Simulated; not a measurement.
# C4H9Cl3Sn: single points with varied inputs, part 2 of 2

Gaussian basis; the settings change from run to run.

### 6 B3LYP5/def2-mTZVPP

in.yaml

```yaml
crystal:
  periodic: [false, false, false]
  atoms:
    - {symbol: C, position_ang: [1.375741, 0.835443, 0.201613]}
    - {symbol: C, position_ang: [0.161846, -0.079557, 0.209105]}
    - {symbol: C, position_ang: [0.548960, -1.525917, -0.053494]}
    - {symbol: C, position_ang: [-0.638239, 0.061839, 1.493860]}
    - {symbol: Sn, position_ang: [-1.122750, 0.546430, -1.418892]}
    - {symbol: Cl, position_ang: [-1.832207, 2.742505, -1.181605]}
    - {symbol: Cl, position_ang: [-0.058071, 0.411943, -3.475788]}
    - {symbol: Cl, position_ang: [-3.036535, -0.755467, -1.576248]}
    - {symbol: H, position_ang: [2.047259, 0.541787, 1.017590]}
    - {symbol: H, position_ang: [1.103244, 1.881660, 0.360084]}
    - {symbol: H, position_ang: [1.939945, 0.762741, -0.731289]}
    - {symbol: H, position_ang: [-0.321179, -2.186266, -0.080094]}
    - {symbol: H, position_ang: [1.201722, -1.871993, 0.757134]}
    - {symbol: H, position_ang: [1.098912, -1.640850, -0.990662]}
    - {symbol: H, position_ang: [-0.011576, -0.248515, 2.338827]}
    - {symbol: H, position_ang: [-1.529308, -0.570570, 1.495324]}
    - {symbol: H, position_ang: [-0.946864, 1.094283, 1.674733]}
basis:
  gaussian: {orbitals: def2-mTZVPP}
hamiltonian: {xc: {name: B3LYP5}}
```

The run is started by

```
$ dft run in.yaml --threads 4 --pin off --events-out ev --progress --plain --max-ram 66560MiB --backend cpu
```

What it wrote:

```text
Functional definition: B3LYP5
  name "B3LYP5"
  cite "Stephens, Devlin, Chabalowski & Frisch, J. Phys. Chem. 98, 11623 (1994) doi:10.1021/j100096a001"
  cite "Becke, Phys. Rev. A 38, 3098 (1988) doi:10.1103/PhysRevA.38.3098"
  cite "Lee, Yang & Parr, Phys. Rev. B 37, 785 (1988) doi:10.1103/PhysRevB.37.785"
  cite "Vosko, Wilk & Nusair, Can. J. Phys. 58, 1200 (1980) doi:10.1139/p80-159"
  parameter a0 = 0.2
  parameter ax = 0.72
  parameter ac = 0.81
  exchange = (1 - a0 - ax)*slater_x + ax*b88_x + a0*exact_x
  correlation = (1 - ac)*vwn5_c + ac*lyp_c
2462 factors; their error is unknown
mean field evaluation 1: about -47678.5563 eV, gradient 7.8e1 eV
mean field evaluation 2: about -47655.7284 eV, gradient 1.2e2 eV
mean field evaluation 4: about -47692.7873 eV, gradient 9.5e0 eV
mean field evaluation 8: about -47692.9965 eV, gradient 2.1e-1 eV
mean field evaluation 16: about -47693.1646 eV, gradient 3.7e-4 eV
mean field -47693.16462144 eV, -1752.6914722499 hartree, gradient 5.4e-5 eV, S^2 0.000000; 0 other end points of the search recorded, 0 dependent functions left out
reference -47693.16496328 eV, -1752.6914848121 hartree; 53, 53 occupied and 185, 185 virtual orbitals, 2462 factors
Total energy: -47693.16496328 eV, -1752.6914848121 hartree
```

It took 4.9 s on 4 threads of AMD EPYC 7R13, shared host.

### 7 CCSD(T)/ANO-RCC-VTZP

Set apart from the defaults: multiplicity 3, 4 DIIS vectors.

Changes to in.yaml since step 6:

```diff
@@ -21,3 +21,5 @@
 basis:
-  gaussian: {orbitals: def2-mTZVPP}
-hamiltonian: {xc: {name: B3LYP5}}
+  gaussian: {orbitals: ANO-RCC-VTZP}
+magnetization: {spin_polarized: true, initial_magnetization: 2}
+hamiltonian: {xc: {name: HF}}
+correlation: {method: ccsd_t, diis_vectors: 4}
```

The run is started by

```
$ dft run in.yaml --threads 4 --pin off --events-out ev --progress --plain --max-ram 66560MiB --backend cuda --devices 0, --max-vram 37GiB
```

What it wrote:

```text
Functional definition: HF
  name "HF"
  cite "Fock, Z. Phys. 61, 126 (1930) doi:10.1007/BF01340294"
  parent pbe
  exchange = exact_x
  correlation = 0
2575 factors; integrals over basis functions are off by at most 1.0e-3 eV
mean field evaluation 1: about -209885.2395 eV, gradient 2.8e1 eV
mean field evaluation 2: about -209885.4170 eV, gradient 2.8e1 eV
mean field evaluation 4: about -209890.2565 eV, gradient 4.3e0 eV
mean field evaluation 8: about -209890.4331 eV, gradient 6.5e-1 eV
mean field evaluation 16: about -209890.4451 eV, gradient 1.9e-6 eV
mean field evaluation 32: about -209890.1862 eV, gradient 2.3e0 eV
mean field evaluation 64: about -209885.9305 eV, gradient 1.7e1 eV
mean field evaluation 96: about -209888.0895 eV, gradient 6.0e-3 eV
mean field evaluation 128: about -209887.8754 eV, gradient 2.8e0 eV
mean field evaluation 160: about -209882.0681 eV, gradient 3.2e1 eV
mean field -209890.44507059 eV, -7713.3315874908 hartree, gradient 2.1e-6 eV, S^2 2.025860; 5 other end points of the search recorded, 0 dependent functions left out
determinant -209890.44507059 eV, -7713.3315874908 hartree, with singles and doubles -209941.43017171 eV, -7715.2052553978 hartree
determinant -209888.14574854 eV, -7713.2470889641 hartree, with singles and doubles -209939.92616345 eV, -7715.1499841140 hartree
determinant -209888.08946805 eV, -7713.2450206940 hartree, with singles and doubles -209939.95633528 eV, -7715.1510929082 hartree
37 core orbitals not correlated: weight in the atoms' cores, before any rotation towards them, 1.000 or more for the frozen orbitals, at most 0.000 for the correlated occupied ones
reference -209890.44507059 eV, -7713.3315874908 hartree; 31, 29 occupied and 348, 350 virtual orbitals, 2575 factors
second order -49.35979830 eV of doubles, -0.00000000 eV of singles
cycle   1  -50.56642692 eV  change    -2.2e0 eV  update   3.3e-2
cycle   2  -50.63679409 eV  change   -7.0e-2 eV  update   8.5e-3
cycle   3  -50.63391819 eV  change    2.9e-3 eV  update   6.0e-3
cycle   4  -50.63639755 eV  change   -2.5e-3 eV  update   3.6e-3
cycle   5  -50.63874484 eV  change   -2.3e-3 eV  update   2.7e-3
cycle   6  -50.64001242 eV  change   -1.3e-3 eV  update   1.1e-3
cycle   7  -50.64058993 eV  change   -5.8e-4 eV  update   7.4e-4
cycle   8  -50.64082239 eV  change   -2.3e-4 eV  update   2.9e-4
cycle   9  -50.64075478 eV  change    6.8e-5 eV  update   2.0e-4
cycle  10  -50.64069427 eV  change    6.1e-5 eV  update   7.8e-5
cycle  11  -50.64068938 eV  change    4.9e-6 eV  update   4.3e-5
perturbative correction -2.14381660 eV, -0.0787838069 hartree
Total energy: -209943.22957658 eV, -7715.2713823071 hartree
Relativity: scalar
```

Wall time 3.9 min (1 × H100 (card shared with other runs) with 4 threads of AMD EPYC 7R13, shared host); peak host memory 6.1 GiB.

⟨S²⟩ 2.026, T1 0.018.

### 8 PBE0/def2-TZVP

Options: D4 dispersion.

Changes to in.yaml since step 7:

```diff
@@ -21,5 +21,3 @@
 basis:
-  gaussian: {orbitals: ANO-RCC-VTZP}
-magnetization: {spin_polarized: true, initial_magnetization: 2}
-hamiltonian: {xc: {name: HF}}
-correlation: {method: ccsd_t, diis_vectors: 4}
+  gaussian: {orbitals: def2-TZVP}
+hamiltonian: {xc: {name: PBE0}, dispersion: d4}
```

Launched as before.

What it wrote:

```text
Functional definition: PBE0
  name "PBE0"
  cite "Adamo & Barone, J. Chem. Phys. 110, 6158 (1999) doi:10.1063/1.478522"
  cite "Perdew, Burke & Ernzerhof, Phys. Rev. Lett. 77, 3865 (1996) doi:10.1103/PhysRevLett.77.3865"
  parent pbe
  parameter a = 0.25
  parameter kappa = 0.804
  parameter beta = 0.06672455060314922
  exchange = (1 - a)*pbe_x(kappa = kappa, mu = beta*pi^2/3) + a*exact_x
  correlation = pbe_c(beta = beta)
2381 factors; their error is unknown
mean field evaluation 1: about -47670.7148 eV, gradient 7.5e1 eV
mean field evaluation 2: about -47655.9190 eV, gradient 1.0e2 eV
mean field evaluation 4: about -47683.8042 eV, gradient 6.6e0 eV
mean field evaluation 8: about -47683.9015 eV, gradient 2.1e-1 eV
mean field evaluation 16: about -47684.0562 eV, gradient 4.2e-4 eV
mean field -47684.05621945 eV, -1752.3567446508 hartree, gradient 5.6e-5 eV, S^2 0.000000; 0 other end points of the search recorded, 0 dependent functions left out
reference -47684.05626064 eV, -1752.3567461644 hartree; 53, 53 occupied and 286, 286 virtual orbitals, 2381 factors
Total energy: -47684.57760383 eV, -1752.3759051732 hartree
```

Wall time 2.6 s (1 × H100 (card shared with other runs) with 4 threads of AMD EPYC 7R13, shared host).

### 9 wB97X/def2-mTZVPP

Options: a point charge of -1.00 e beside it, the search for lower states set to light.

Changes to in.yaml since step 8:

```diff
@@ -21,3 +21,4 @@
 basis:
-  gaussian: {orbitals: def2-TZVP}
-hamiltonian: {xc: {name: PBE0}, dispersion: d4}
+  gaussian: {orbitals: def2-mTZVPP, point_charges: [{charge: -1.00, position_ang: [5.367, -0.685, 0.329]}]}
+hamiltonian: {xc: {name: wB97X}}
+scf: {lower_state_search: light}
```

The run is started by

```
$ dft run in.yaml --threads 4 --pin off --events-out ev --progress --plain --max-ram 66560MiB --backend cpu
```

What it wrote:

```text
Functional definition: wB97X
  name "wB97X"
  cite "Chai & Head-Gordon, J. Chem. Phys. 128, 084106 (2008) doi:10.1063/1.2834918"
  cite "Becke, J. Chem. Phys. 107, 8554 (1997) doi:10.1063/1.475007"
  parameter omega = 0.3/bohr
  parameter cx = 0.157706
  parameter cx1 = 0.726479
  parameter cx2 = 1.04760
  parameter cx3 = -5.70635
  parameter cx4 = 13.2794
  parameter css1 = -4.33879
  parameter css2 = 18.2308
  parameter css3 = -31.7430
  parameter css4 = 17.2901
  parameter cos1 = 2.37031
  parameter cos2 = -11.3995
  parameter cos3 = 6.58405
  parameter cos4 = -3.78132
  # The coefficients of nought are those of the uniform gas.
  exchange = spin_sum(e_x_unif_sr(omega)*poly(b97_u_x, 1 - cx, cx1, cx2, cx3, cx4)) + cx*exact_x_sr(omega)
      + exact_x_lr(omega)
  correlation = spin_sum(e_c_pw_same_spin*poly(b97_u_same, 1, css1, css2, css3, css4))
      + integral(e_c_pw_opposite_spin*poly(b97_u_opposite, 1, cos1, cos2, cos3, cos4))
2435 factors; their error is unknown
541 factors; integrals over basis functions are off by at most 7.3e-6 eV
mean field evaluation 1: about -47695.6420 eV, gradient 4.8e1 eV
mean field evaluation 2: about -47697.7626 eV, gradient 3.9e1 eV
mean field evaluation 4: about -47701.1087 eV, gradient 1.7e0 eV
mean field evaluation 8: about -47701.1172 eV, gradient 1.4e-1 eV
mean field evaluation 16: about -47701.2392 eV, gradient 2.3e-4 eV
mean field -47701.23922215 eV, -1752.9882083526 hartree, gradient 2.8e-5 eV, S^2 0.000000; 0 other end points of the search recorded, 0 dependent functions left out
reference -47701.23918146 eV, -1752.9882068576 hartree; 53, 53 occupied and 185, 185 virtual orbitals, 2435 factors
Total energy: -47701.23918146 eV, -1752.9882068576 hartree
```

Wall time 11 s (4 threads of AMD EPYC 7R13, shared host); peak memory 1.2 GiB.

### 10 The runs in one table

| level | charge | multiplicity | geometry | functions | energy (eV) | time |
| --- | --- | --- | --- | --- | --- | --- |
| RPBE/STO-3G | 0 | 1 | shaken | 83 | -203725.008 | 1.1 s |
| PBE-QIDH/def2-mTZVP | -1 | 2 | relaxed | 205 | -47665.929 | 32 s |
| RPA/def2-TZVPD | 0 | 1 | shaken | 423 | -47636.333 | 4.2 s |
| r2SCAN0/ANO-RCC-VTZP | -1 | 2 | relaxed | 416 | -210054.166 | 9 s |
| B3LYP5/def2-mTZVPP | 0 | 1 | relaxed | 238 | -47693.165 | 4.9 s |
| CCSD(T)/ANO-RCC-VTZP | 0 | 3 | relaxed | 416 | -209943.230 | 3.9 min |
| PBE0/def2-TZVP | 0 | 1 | relaxed | 339 | -47684.578 | 2.6 s |
| wB97X/def2-mTZVPP | 0 | 1 | relaxed, point charge | 238 | -47701.239 | 11 s |

### 11 Outcome

What follows sums up all 2 parts.

| quantity | value |
| --- | --- |
| runs | 8 |
| quickest | RPBE/STO-3G, 1.1 s |
| slowest | CCSD(T)/ANO-RCC-VTZP, 3.9 min |
| spread of total energies, same state and geometry | 8.6 eV |

What this shows: Run time spans a factor of 202, from RPBE/STO-3G to CCSD(T)/ANO-RCC-VTZP. The jobs differ in tasks and options as well as level. 
